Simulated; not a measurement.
Geometry optimisation, DFT LDA, scalar-relativistic, plane waves, PAW.

Input:

```yaml
crystal:
  lattice:
    - [0.0, 4.1899, 4.1899]
    - [4.1899, 0.0, 4.1899]
    - [4.1899, 4.1899, 0.0]
  atoms:
    - { symbol: Mg, position: [0.0, 0.0, 0.0] }
    - { symbol: O, position: [0.25, 0.25, 0.25] }
    - { symbol: Mg, position: [0.0, 0.0, 0.5] }
    - { symbol: O, position: [0.25, 0.25, 0.75] }
    - { symbol: Mg, position: [0.0, 0.5, 0.0] }
    - { symbol: O, position: [0.25, 0.75, 0.25] }
    - { symbol: Mg, position: [0.0, 0.5, 0.5] }
    - { symbol: O, position: [0.25, 0.75, 0.75] }
    - { symbol: Mg, position: [0.5, 0.0, 0.0] }
    - { symbol: O, position: [0.75, 0.25, 0.25] }
    - { symbol: Mg, position: [0.5, 0.0, 0.5] }
    - { symbol: O, position: [0.75, 0.25, 0.75] }
    - { symbol: Mg, position: [0.5, 0.5, 0.0] }
    - { symbol: O, position: [0.75, 0.75, 0.25] }
    - { symbol: Mg, position: [0.5, 0.5, 0.5] }
    - { symbol: O, position: [0.75, 0.75, 0.75] }
    - { symbol: Si, position: [0.86989811, 0.38716761, 0.37225289] }
basis:
  ecutwfc: 420.0
kpoints:
  mp_grid: { grid: [2, 2, 2] }
hamiltonian:
  xc: lda
  pseudopotentials: { kind: paw, paw: { folder: soft_1 } }
scf:
  occupations: { method: fermi_dirac, width: 0.05 }
  lower_state_search: "off"
relax:
  f_tol: 0.03
  max_steps: 60
  adjacent_minimum: "off"
```

Command:

```bash
$ dft run input.yaml --threads 1 --pin off --max-ram 3072MiB --backend cpu --events-out ev --progress --plain --runs-dir out
```

Where does it end, and by what steps?

The run converged. The force dipped under the threshold on the way, but the program's further checks kept it going. Limits of this set-up: coarse k mesh, PAW files made for another functional, a small cell, in which the defect meets its images. After 16 steps the energy has fallen by 13.754 eV; Si17 moved furthest, 0.95 Å. The start is strongly strained (largest force component 9 eV/Å), so its close contacts needn't be bonds. Parted: O2–Si17 (1.84 → 2.84 Å), O10–Si17 (1.84 → 2.64 Å). Joined: Mg11–Si17 (3.42 → 2.44 Å), Mg13–Si17 (3.46 → 2.44 Å).

| step | energy less start (eV) | largest force component (eV/Å) | accepted |
| --- | --- | --- | --- |
| 0 | 0.0000 | 9.017 | yes |
| 1 | -7.2141 | 3.882 | yes |
| 2 | -10.0425 | 0.989 | yes |
| 3 | -10.3055 | 0.994 | yes |
| 4 | -10.5933 | 1.838 | yes |
| 5 | -11.1369 | 2.577 | yes |
| 6 | -11.7014 | 1.869 | yes |
| 7 | -12.4835 | 0.913 | yes |
| 8 | -12.7149 | 1.025 | yes |
| 9 | -12.9534 | 0.926 | yes |
| 10 | -13.1469 | 1.097 | yes |
| 11 | -13.4617 | 0.575 | yes |
| 12 | -13.6903 | 0.320 | yes |
| 13 | -13.7405 | 0.400 | yes |
| 14 | -13.7519 | 0.121 | yes |
| 15 | -13.7539 | 0.024 | yes |
| 16 | -13.7539 | 0.024 | yes |

```xyz
17
Lattice="0.0000 4.1899 4.1899 4.1899 0.0000 4.1899 4.1899 4.1899 0.0000" Properties=species:S:1:pos:R:3
Mg 0.000 0.021 0.024
O 1.777 2.174 2.177
Mg 2.139 1.992 -0.003
O 4.132 4.240 2.046
Mg 2.139 -0.007 1.996
O 4.131 2.042 4.243
Mg 3.539 2.495 2.498
O 6.484 4.105 4.109
Mg -0.118 2.070 2.073
O 2.003 4.143 4.147
Mg 1.932 4.288 2.096
O 4.129 6.471 4.003
Mg 1.932 2.093 4.292
O 4.129 3.999 6.475
Mg 4.717 3.794 3.798
O 6.263 6.324 6.327
Si 4.133 5.241 5.245
```

The run took 59 s on 1 thread of Arm Neoverse V2 (shared host), peak memory 0.39 GiB.
